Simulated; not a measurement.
**Molecular dynamics of Ga$_{2}$H$_{13}$N$_{4}$F$_{8}$**

The input (input.yaml):

```yaml
accuracy: low
crystal:
  lattice:
    - [5.358088, -3.426237, 0.0]
    - [5.358088, 3.426237, 0.0]
    - [-3.69421, 0.0, 6.615059]
  atoms:
    - { symbol: Ga, position: [0.00913892, 0.01882524, 0.01614787] }
    - { symbol: Ga, position: [0.00783092, 0.00259513, 0.50485918] }
    - { symbol: H, position: [0.19451017, 0.20983153, 0.92347243] }
    - { symbol: H, position: [0.28212748, 0.50779011, 0.63577879] }
    - { symbol: H, position: [0.22724331, 0.25510058, 0.60535476] }
    - { symbol: H, position: [0.45120511, 0.35249637, 0.78757873] }
    - { symbol: H, position: [0.6454736, 0.85837939, 0.93751062] }
    - { symbol: H, position: [0.86806923, 0.63853968, 0.81288212] }
    - { symbol: H, position: [0.487227, 0.25423006, 0.56379353] }
    - { symbol: H, position: [0.41383466, 0.12535592, 0.15108077] }
    - { symbol: H, position: [0.19705599, 0.38263726, 0.15588845] }
    - { symbol: H, position: [0.45308811, 0.69876158, 0.38719295] }
    - { symbol: H, position: [0.7117995, 0.67211837, 0.32149513] }
    - { symbol: H, position: [0.70812096, 0.41548366, 0.36577321] }
    - { symbol: H, position: [0.89795913, 0.67873437, 0.0499005] }
    - { symbol: "N", position: [0.82713825, 0.78072619, 0.93836031] }
    - { symbol: "N", position: [0.35534787, 0.33552736, 0.64476079] }
    - { symbol: "N", position: [0.61880402, 0.59510706, 0.34903823] }
    - { symbol: "N", position: [0.23674827, 0.19805545, 0.07717589] }
    - { symbol: F, position: [0.28394827, 0.73684735, -0.01621783] }
    - { symbol: F, position: [0.7496713, 0.28924346, 0.02443821] }
    - { symbol: F, position: [0.04413458, 0.11130729, 0.32408294] }
    - { symbol: F, position: [0.35012848, 0.90581096, 0.60118489] }
    - { symbol: F, position: [0.95099692, 0.32549915, 0.67155693] }
    - { symbol: F, position: [0.04380062, 0.67840333, 0.34464777] }
    - { symbol: F, position: [0.66715156, 0.12863169, 0.38311164] }
    - { symbol: F, position: [0.93193868, 0.94375171, 0.70578382] }
basis:
  ecutwfc: 420.0
kpoints:
  mp_grid: { grid: [2, 2, 2] }
hamiltonian:
  xc: pbesol
scf:
  occupations: { method: fermi_dirac, width: 0.05 }
  lower_state_search: "off"
md:
  timestep: 0.75
  n_steps: 90
  ensemble: nvt_nose_hoover
  temperature: 910.0
  initial_velocities: maxwell_boltzmann
  seed: 850813
  nose_hoover: { tau: 200.0, chain_length: 1 }
```

Command:

```bash
$ dft run input.yaml --threads 1 --pin off --max-ram 3072MiB --backend cpu --events-out ev --progress --plain --runs-dir out
```

It goes on from the last frame of an earlier run, with new velocities.

Output, in part (step lines):

```
md step     0: t =     0.00 fs  T =   910.0 K  F+E_penalty+E_count = -15616.73300371 eV  E_kin = 3.058292 eV  conserved = -15613.67471214 eV  (18 SCF iters)
md step     1: t =     0.75 fs  T =   872.1 K  F+E_penalty+E_count = -15616.60152119 eV  E_kin = 2.930929 eV  conserved = -15613.67059243 eV  (15 SCF iters)
md step     2: t =     1.50 fs  T =   810.4 K  F+E_penalty+E_count = -15616.38615518 eV  E_kin = 2.723438 eV  conserved = -15613.66272105 eV  (14 SCF iters)
md step     3: t =     2.25 fs  T =   757.8 K  F+E_penalty+E_count = -15616.20318340 eV  E_kin = 2.546803 eV  conserved = -15613.65639667 eV  (14 SCF iters)
md step     4: t =     3.00 fs  T =   741.9 K  F+E_penalty+E_count = -15616.14914057 eV  E_kin = 2.493511 eV  conserved = -15613.65566846 eV  (14 SCF iters)
md step     5: t =     3.75 fs  T =   766.9 K  F+E_penalty+E_count = -15616.23752128 eV  E_kin = 2.577284 eV  conserved = -15613.66031190 eV  (8 SCF iters)
md step     6: t =     4.50 fs  T =   812.2 K  F+E_penalty+E_count = -15616.39766408 eV  E_kin = 2.729756 eV  conserved = -15613.66803154 eV  (7 SCF iters)
md step     7: t =     5.25 fs  T =   844.9 K  F+E_penalty+E_count = -15616.51371823 eV  E_kin = 2.839463 eV  conserved = -15613.67443818 eV  (8 SCF iters)
md step     8: t =     6.00 fs  T =   839.3 K  F+E_penalty+E_count = -15616.49508805 eV  E_kin = 2.820813 eV  conserved = -15613.67452508 eV  (7 SCF iters)
md step     9: t =     6.75 fs  T =   797.4 K  F+E_penalty+E_count = -15616.34761924 eV  E_kin = 2.679917 eV  conserved = -15613.66802325 eV  (8 SCF iters)
md step    10: t =     7.50 fs  T =   748.9 K  F+E_penalty+E_count = -15616.17602915 eV  E_kin = 2.516728 eV  conserved = -15613.65969924 eV  (12 SCF iters)
md step    11: t =     8.25 fs  T =   728.1 K  F+E_penalty+E_count = -15616.10499679 eV  E_kin = 2.447062 eV  conserved = -15613.65841786 eV  (8 SCF iters)
md step    12: t =     9.00 fs  T =   741.0 K  F+E_penalty+E_count = -15616.15499790 eV  E_kin = 2.490211 eV  conserved = -15613.66536776 eV  (7 SCF iters)
md step    13: t =     9.75 fs  T =   759.0 K  F+E_penalty+E_count = -15616.22313655 eV  E_kin = 2.550714 eV  conserved = -15613.67311755 eV  (8 SCF iters)
md step    14: t =    10.50 fs  T =   747.9 K  F+E_penalty+E_count = -15616.18741237 eV  E_kin = 2.513504 eV  conserved = -15613.67472890 eV  (8 SCF iters)
md step    15: t =    11.25 fs  T =   698.8 K  F+E_penalty+E_count = -15616.01562523 eV  E_kin = 2.348375 eV  conserved = -15613.66820481 eV  (7 SCF iters)
md step    16: t =    12.00 fs  T =   635.9 K  F+E_penalty+E_count = -15615.79578425 eV  E_kin = 2.137147 eV  conserved = -15613.65972891 eV  (9 SCF iters)
md step    17: t =    12.75 fs  T =   594.6 K  F+E_penalty+E_count = -15615.65216660 eV  E_kin = 1.998358 eV  conserved = -15613.65504481 eV  (8 SCF iters)
md step    18: t =    13.50 fs  T =   596.3 K  F+E_penalty+E_count = -15615.65804037 eV  E_kin = 2.004188 eV  conserved = -15613.65524783 eV  (9 SCF iters)
md step    19: t =    14.25 fs  T =   639.3 K  F+E_penalty+E_count = -15615.80809118 eV  E_kin = 2.148446 eV  conserved = -15613.66122633 eV  (8 SCF iters)
md step    20: t =    15.00 fs  T =   697.1 K  F+E_penalty+E_count = -15616.01084736 eV  E_kin = 2.342832 eV  conserved = -15613.66981477 eV  (14 SCF iters)
md step    21: t =    15.75 fs  T =   734.4 K  F+E_penalty+E_count = -15616.14051847 eV  E_kin = 2.468124 eV  conserved = -15613.67444447 eV  (7 SCF iters)
md step    22: t =    16.50 fs  T =   732.1 K  F+E_penalty+E_count = -15616.13114789 eV  E_kin = 2.460253 eV  conserved = -15613.67321520 eV  (8 SCF iters)
md step    23: t =    17.25 fs  T =   698.5 K  F+E_penalty+E_count = -15616.01182679 eV  E_kin = 2.347408 eV  conserved = -15613.66701584 eV  (8 SCF iters)
md step    24: t =    18.00 fs  T =   664.0 K  F+E_penalty+E_count = -15615.88914768 eV  E_kin = 2.231487 eV  conserved = -15613.66053571 eV  (9 SCF iters)
md step    25: t =    18.75 fs  T =   655.7 K  F+E_penalty+E_count = -15615.86324194 eV  E_kin = 2.203817 eV  conserved = -15613.66258694 eV  (8 SCF iters)
md step    26: t =    19.50 fs  T =   668.3 K  F+E_penalty+E_count = -15615.91109558 eV  E_kin = 2.246079 eV  conserved = -15613.66848384 eV  (9 SCF iters)
md step    27: t =    20.25 fs  T =   676.8 K  F+E_penalty+E_count = -15615.94190817 eV  E_kin = 2.274673 eV  conserved = -15613.67102924 eV  (9 SCF iters)
md step    28: t =    21.00 fs  T =   665.8 K  F+E_penalty+E_count = -15615.90331067 eV  E_kin = 2.237468 eV  conserved = -15613.66997870 eV  (8 SCF iters)
md step    29: t =    21.75 fs  T =   636.7 K  F+E_penalty+E_count = -15615.80105689 eV  E_kin = 2.139644 eV  conserved = -15613.66589830 eV  (8 SCF iters)
md step    30: t =    22.50 fs  T =   604.5 K  F+E_penalty+E_count = -15615.68836341 eV  E_kin = 2.031663 eV  conserved = -15613.66153556 eV  (13 SCF iters)
md step    31: t =    23.25 fs  T =   587.5 K  F+E_penalty+E_count = -15615.62780893 eV  E_kin = 1.974511 eV  conserved = -15613.65848799 eV  (7 SCF iters)
md step    32: t =    24.00 fs  T =   597.4 K  F+E_penalty+E_count = -15615.66099030 eV  E_kin = 2.007665 eV  conserved = -15613.65888783 eV  (7 SCF iters)
md step    33: t =    24.75 fs  T =   630.2 K  F+E_penalty+E_count = -15615.77566949 eV  E_kin = 2.118001 eV  conserved = -15613.66363668 eV  (7 SCF iters)
md step    34: t =    25.50 fs  T =   665.7 K  F+E_penalty+E_count = -15615.89911392 eV  E_kin = 2.237281 eV  conserved = -15613.66824833 eV  (7 SCF iters)
md step    35: t =    26.25 fs  T =   683.8 K  F+E_penalty+E_count = -15615.96086450 eV  E_kin = 2.298090 eV  conserved = -15613.66967378 eV  (8 SCF iters)
md step    36: t =    27.00 fs  T =   679.2 K  F+E_penalty+E_count = -15615.94273081 eV  E_kin = 2.282743 eV  conserved = -15613.66739024 eV  (7 SCF iters)
md step    37: t =    27.75 fs  T =   666.0 K  F+E_penalty+E_count = -15615.89159577 eV  E_kin = 2.238356 eV  conserved = -15613.66115582 eV  (9 SCF iters)
md step    38: t =    28.50 fs  T =   671.0 K  F+E_penalty+E_count = -15615.90577076 eV  E_kin = 2.255131 eV  conserved = -15613.65908366 eV  (8 SCF iters)
md step    39: t =    29.25 fs  T =   701.3 K  F+E_penalty+E_count = -15616.01533457 eV  E_kin = 2.357066 eV  conserved = -15613.66727057 eV  (7 SCF iters)
md step    40: t =    30.00 fs  T =   728.4 K  F+E_penalty+E_count = -15616.11152371 eV  E_kin = 2.447907 eV  conserved = -15613.67321545 eV  (13 SCF iters)
md step    41: t =    30.75 fs  T =   727.2 K  F+E_penalty+E_count = -15616.10526554 eV  E_kin = 2.443888 eV  conserved = -15613.67159729 eV  (11 SCF iters)
md step    42: t =    31.50 fs  T =   699.4 K  F+E_penalty+E_count = -15616.00902480 eV  E_kin = 2.350469 eV  conserved = -15613.66939848 eV  (7 SCF iters)
md step    43: t =    32.25 fs  T =   656.4 K  F+E_penalty+E_count = -15615.86039651 eV  E_kin = 2.206078 eV  conserved = -15613.66576905 eV  (7 SCF iters)
md step    44: t =    33.00 fs  T =   618.2 K  F+E_penalty+E_count = -15615.72390572 eV  E_kin = 2.077477 eV  conserved = -15613.65846642 eV  (9 SCF iters)
md step    45: t =    33.75 fs  T =   613.0 K  F+E_penalty+E_count = -15615.70390674 eV  E_kin = 2.060286 eV  conserved = -15613.65624426 eV  (7 SCF iters)
md step    46: t =    34.50 fs  T =   647.5 K  F+E_penalty+E_count = -15615.82646858 eV  E_kin = 2.176241 eV  conserved = -15613.66347027 eV  (8 SCF iters)
md step    47: t =    35.25 fs  T =   693.7 K  F+E_penalty+E_count = -15615.98704059 eV  E_kin = 2.331392 eV  conserved = -15613.66956824 eV  (9 SCF iters)
md step    48: t =    36.00 fs  T =   724.7 K  F+E_penalty+E_count = -15616.08968602 eV  E_kin = 2.435382 eV  conserved = -15613.66895461 eV  (9 SCF iters)
md step    49: t =    36.75 fs  T =   737.6 K  F+E_penalty+E_count = -15616.13077535 eV  E_kin = 2.479035 eV  conserved = -15613.66716040 eV  (9 SCF iters)
md step    50: t =    37.50 fs  T =   738.5 K  F+E_penalty+E_count = -15616.13332896 eV  E_kin = 2.482038 eV  conserved = -15613.66749982 eV  (13 SCF iters)
md step    51: t =    38.25 fs  T =   729.6 K  F+E_penalty+E_count = -15616.10107623 eV  E_kin = 2.452042 eV  conserved = -15613.66604150 eV  (8 SCF iters)
md step    52: t =    39.00 fs  T =   719.3 K  F+E_penalty+E_count = -15616.06189583 eV  E_kin = 2.417275 eV  conserved = -15613.66242878 eV  (9 SCF iters)
md step    53: t =    39.75 fs  T =   719.1 K  F+E_penalty+E_count = -15616.06246937 eV  E_kin = 2.416805 eV  conserved = -15613.66428244 eV  (8 SCF iters)
md step    54: t =    40.50 fs  T =   722.2 K  F+E_penalty+E_count = -15616.07650963 eV  E_kin = 2.426998 eV  conserved = -15613.66895480 eV  (8 SCF iters)
md step    55: t =    41.25 fs  T =   711.3 K  F+E_penalty+E_count = -15616.03891027 eV  E_kin = 2.390631 eV  conserved = -15613.66855745 eV  (9 SCF iters)
md step    56: t =    42.00 fs  T =   686.1 K  F+E_penalty+E_count = -15615.94941847 eV  E_kin = 2.305718 eV  conserved = -15613.66480798 eV  (8 SCF iters)
md step    57: t =    42.75 fs  T =   660.1 K  F+E_penalty+E_count = -15615.85855271 eV  E_kin = 2.218331 eV  conserved = -15613.66214298 eV  (8 SCF iters)
md step    58: t =    43.50 fs  T =   644.6 K  F+E_penalty+E_count = -15615.80577049 eV  E_kin = 2.166446 eV  conserved = -15613.66205072 eV  (8 SCF iters)
md step    59: t =    44.25 fs  T =   639.7 K  F+E_penalty+E_count = -15615.79112881 eV  E_kin = 2.149773 eV  conserved = -15613.66489274 eV  (8 SCF iters)
md step    60: t =    45.00 fs  T =   634.2 K  F+E_penalty+E_count = -15615.77415731 eV  E_kin = 2.131355 eV  conserved = -15613.66716147 eV  (15 SCF iters)
md step    61: t =    45.75 fs  T =   620.7 K  F+E_penalty+E_count = -15615.72555780 eV  E_kin = 2.086129 eV  conserved = -15613.66461564 eV  (10 SCF iters)
md step    62: t =    46.50 fs  T =   610.2 K  F+E_penalty+E_count = -15615.68422300 eV  E_kin = 2.050620 eV  conserved = -15613.65962010 eV  (10 SCF iters)
md step    63: t =    47.25 fs  T =   620.9 K  F+E_penalty+E_count = -15615.72010684 eV  E_kin = 2.086720 eV  conserved = -15613.66025444 eV  (9 SCF iters)
md step    64: t =    48.00 fs  T =   649.4 K  F+E_penalty+E_count = -15615.82285060 eV  E_kin = 2.182506 eV  conserved = -15613.66810737 eV  (8 SCF iters)
md step    65: t =    48.75 fs  T =   666.4 K  F+E_penalty+E_count = -15615.88427300 eV  E_kin = 2.239758 eV  conserved = -15613.67322300 eV  (9 SCF iters)
md step    66: t =    49.50 fs  T =   653.5 K  F+E_penalty+E_count = -15615.83533153 eV  E_kin = 2.196340 eV  conserved = -15613.66866551 eV  (9 SCF iters)
md step    67: t =    50.25 fs  T =   627.8 K  F+E_penalty+E_count = -15615.74091762 eV  E_kin = 2.109859 eV  conserved = -15613.66168673 eV  (9 SCF iters)
md step    68: t =    51.00 fs  T =   614.3 K  F+E_penalty+E_count = -15615.69709315 eV  E_kin = 2.064465 eV  conserved = -15613.66419972 eV  (9 SCF iters)
md step    69: t =    51.75 fs  T =   605.9 K  F+E_penalty+E_count = -15615.67450242 eV  E_kin = 2.036273 eV  conserved = -15613.67074634 eV  (9 SCF iters)
md step    70: t =    52.50 fs  T =   582.1 K  F+E_penalty+E_count = -15615.59062993 eV  E_kin = 1.956407 eV  conserved = -15613.66767941 eV  (13 SCF iters)
md step    71: t =    53.25 fs  T =   553.9 K  F+E_penalty+E_count = -15615.48650839 eV  E_kin = 1.861390 eV  conserved = -15613.65949153 eV  (10 SCF iters)
md step    72: t =    54.00 fs  T =   548.7 K  F+E_penalty+E_count = -15615.46899229 eV  E_kin = 1.844199 eV  conserved = -15613.66007774 eV  (11 SCF iters)
md step    73: t =    54.75 fs  T =   564.6 K  F+E_penalty+E_count = -15615.52852406 eV  E_kin = 1.897376 eV  conserved = -15613.66737287 eV  (8 SCF iters)
md step    74: t =    55.50 fs  T =   574.7 K  F+E_penalty+E_count = -15615.56329602 eV  E_kin = 1.931278 eV  conserved = -15613.66922518 eV  (9 SCF iters)
md step    75: t =    56.25 fs  T =   570.1 K  F+E_penalty+E_count = -15615.54233346 eV  E_kin = 1.916004 eV  conserved = -15613.66454469 eV  (9 SCF iters)
md step    76: t =    57.00 fs  T =   567.5 K  F+E_penalty+E_count = -15615.52878083 eV  E_kin = 1.907331 eV  conserved = -15613.66068668 eV  (9 SCF iters)
md step    77: t =    57.75 fs  T =   583.5 K  F+E_penalty+E_count = -15615.58116342 eV  E_kin = 1.960885 eV  conserved = -15613.66056901 eV  (8 SCF iters)
md step    78: t =    58.50 fs  T =   618.9 K  F+E_penalty+E_count = -15615.70216440 eV  E_kin = 2.079823 eV  conserved = -15613.66375277 eV  (8 SCF iters)
md step    79: t =    59.25 fs  T =   659.0 K  F+E_penalty+E_count = -15615.84103653 eV  E_kin = 2.214624 eV  conserved = -15613.66903524 eV  (9 SCF iters)
md step    80: t =    60.00 fs  T =   682.2 K  F+E_penalty+E_count = -15615.92016560 eV  E_kin = 2.292731 eV  conserved = -15613.67134522 eV  (14 SCF iters)
md step    81: t =    60.75 fs  T =   680.6 K  F+E_penalty+E_count = -15615.90923310 eV  E_kin = 2.287343 eV  conserved = -15613.66712617 eV  (7 SCF iters)
md step    82: t =    61.50 fs  T =   670.7 K  F+E_penalty+E_count = -15615.86992963 eV  E_kin = 2.254223 eV  conserved = -15613.66227291 eV  (9 SCF iters)
md step    83: t =    62.25 fs  T =   669.3 K  F+E_penalty+E_count = -15615.86741728 eV  E_kin = 2.249442 eV  conserved = -15613.66587779 eV  (7 SCF iters)
md step    84: t =    63.00 fs  T =   665.2 K  F+E_penalty+E_count = -15615.85665189 eV  E_kin = 2.235730 eV  conserved = -15613.67017128 eV  (8 SCF iters)
md step    85: t =    63.75 fs  T =   643.9 K  F+E_penalty+E_count = -15615.78006668 eV  E_kin = 2.163988 eV  conserved = -15613.66666648 eV  (7 SCF iters)
md step    86: t =    64.50 fs  T =   616.0 K  F+E_penalty+E_count = -15615.68013562 eV  E_kin = 2.070129 eV  conserved = -15613.66189911 eV  (7 SCF iters)
md step    87: t =    65.25 fs  T =   600.8 K  F+E_penalty+E_count = -15615.62583282 eV  E_kin = 2.019068 eV  conserved = -15613.65993667 eV  (7 SCF iters)
md step    88: t =    66.00 fs  T =   608.3 K  F+E_penalty+E_count = -15615.64985007 eV  E_kin = 2.044369 eV  conserved = -15613.65994334 eV  (9 SCF iters)
md step    89: t =    66.75 fs  T =   636.1 K  F+E_penalty+E_count = -15615.74633154 eV  E_kin = 2.137689 eV  conserved = -15613.66445185 eV  (8 SCF iters)
md step    90: t =    67.50 fs  T =   664.0 K  F+E_penalty+E_count = -15615.84520669 eV  E_kin = 2.231573 eV  conserved = -15613.67086965 eV  (12 SCF iters)
```

All steps were run. The conserved energy stayed within 0.73 meV per atom of its start (net change 0.14 meV per atom), so the integration is sound. The mean temperature of the second half is 29 % below the set value. A run of 0.068 ps of so small a system gives no equilibrium averages. Limits of this set-up: coarse k mesh, odd electron count without spin, low accuracy level.

Mean squared displacements from the first frame to the last, about the centre of mass: Ga 0.03 Å², H 1.08 Å², N 0.24 Å², F 0.18 Å².

Last frame:

```xyz
27
Lattice="5.3581 -3.4262 0.0000 5.3581 3.4262 0.0000 -3.6942 0.0000 6.6151" Properties=species:S:1:pos:R:3
Ga 0.182 -0.042 -0.056
Ga -1.907 0.072 3.389
H -0.982 0.172 6.774
H 2.423 0.651 4.135
H 1.119 0.297 5.142
H 2.293 -0.904 5.230
H 4.607 -0.178 6.772
H 4.951 0.965 5.467
H 1.460 -0.620 3.830
H 2.008 -0.574 1.650
H 1.991 1.143 1.390
H 4.597 0.935 2.724
H 5.635 -0.109 1.783
H 4.223 -0.749 2.516
H 8.815 -0.532 -1.459
N 5.184 0.148 5.999
N 1.910 -0.134 4.565
N 4.776 0.050 2.231
N 1.975 0.092 0.862
F 5.638 1.474 -0.088
F 6.039 -1.644 -0.272
F -0.720 0.043 1.838
F 4.386 2.051 4.125
F 4.628 -2.661 4.715
F 2.337 2.257 2.527
F 2.687 -1.893 2.655
F 7.311 0.098 4.660
```

Run time: 10 min on 1 thread of Intel(R) Xeon(R) Platinum 8488C (Sapphire Rapids) (shared host), peak memory 0.68 GiB.
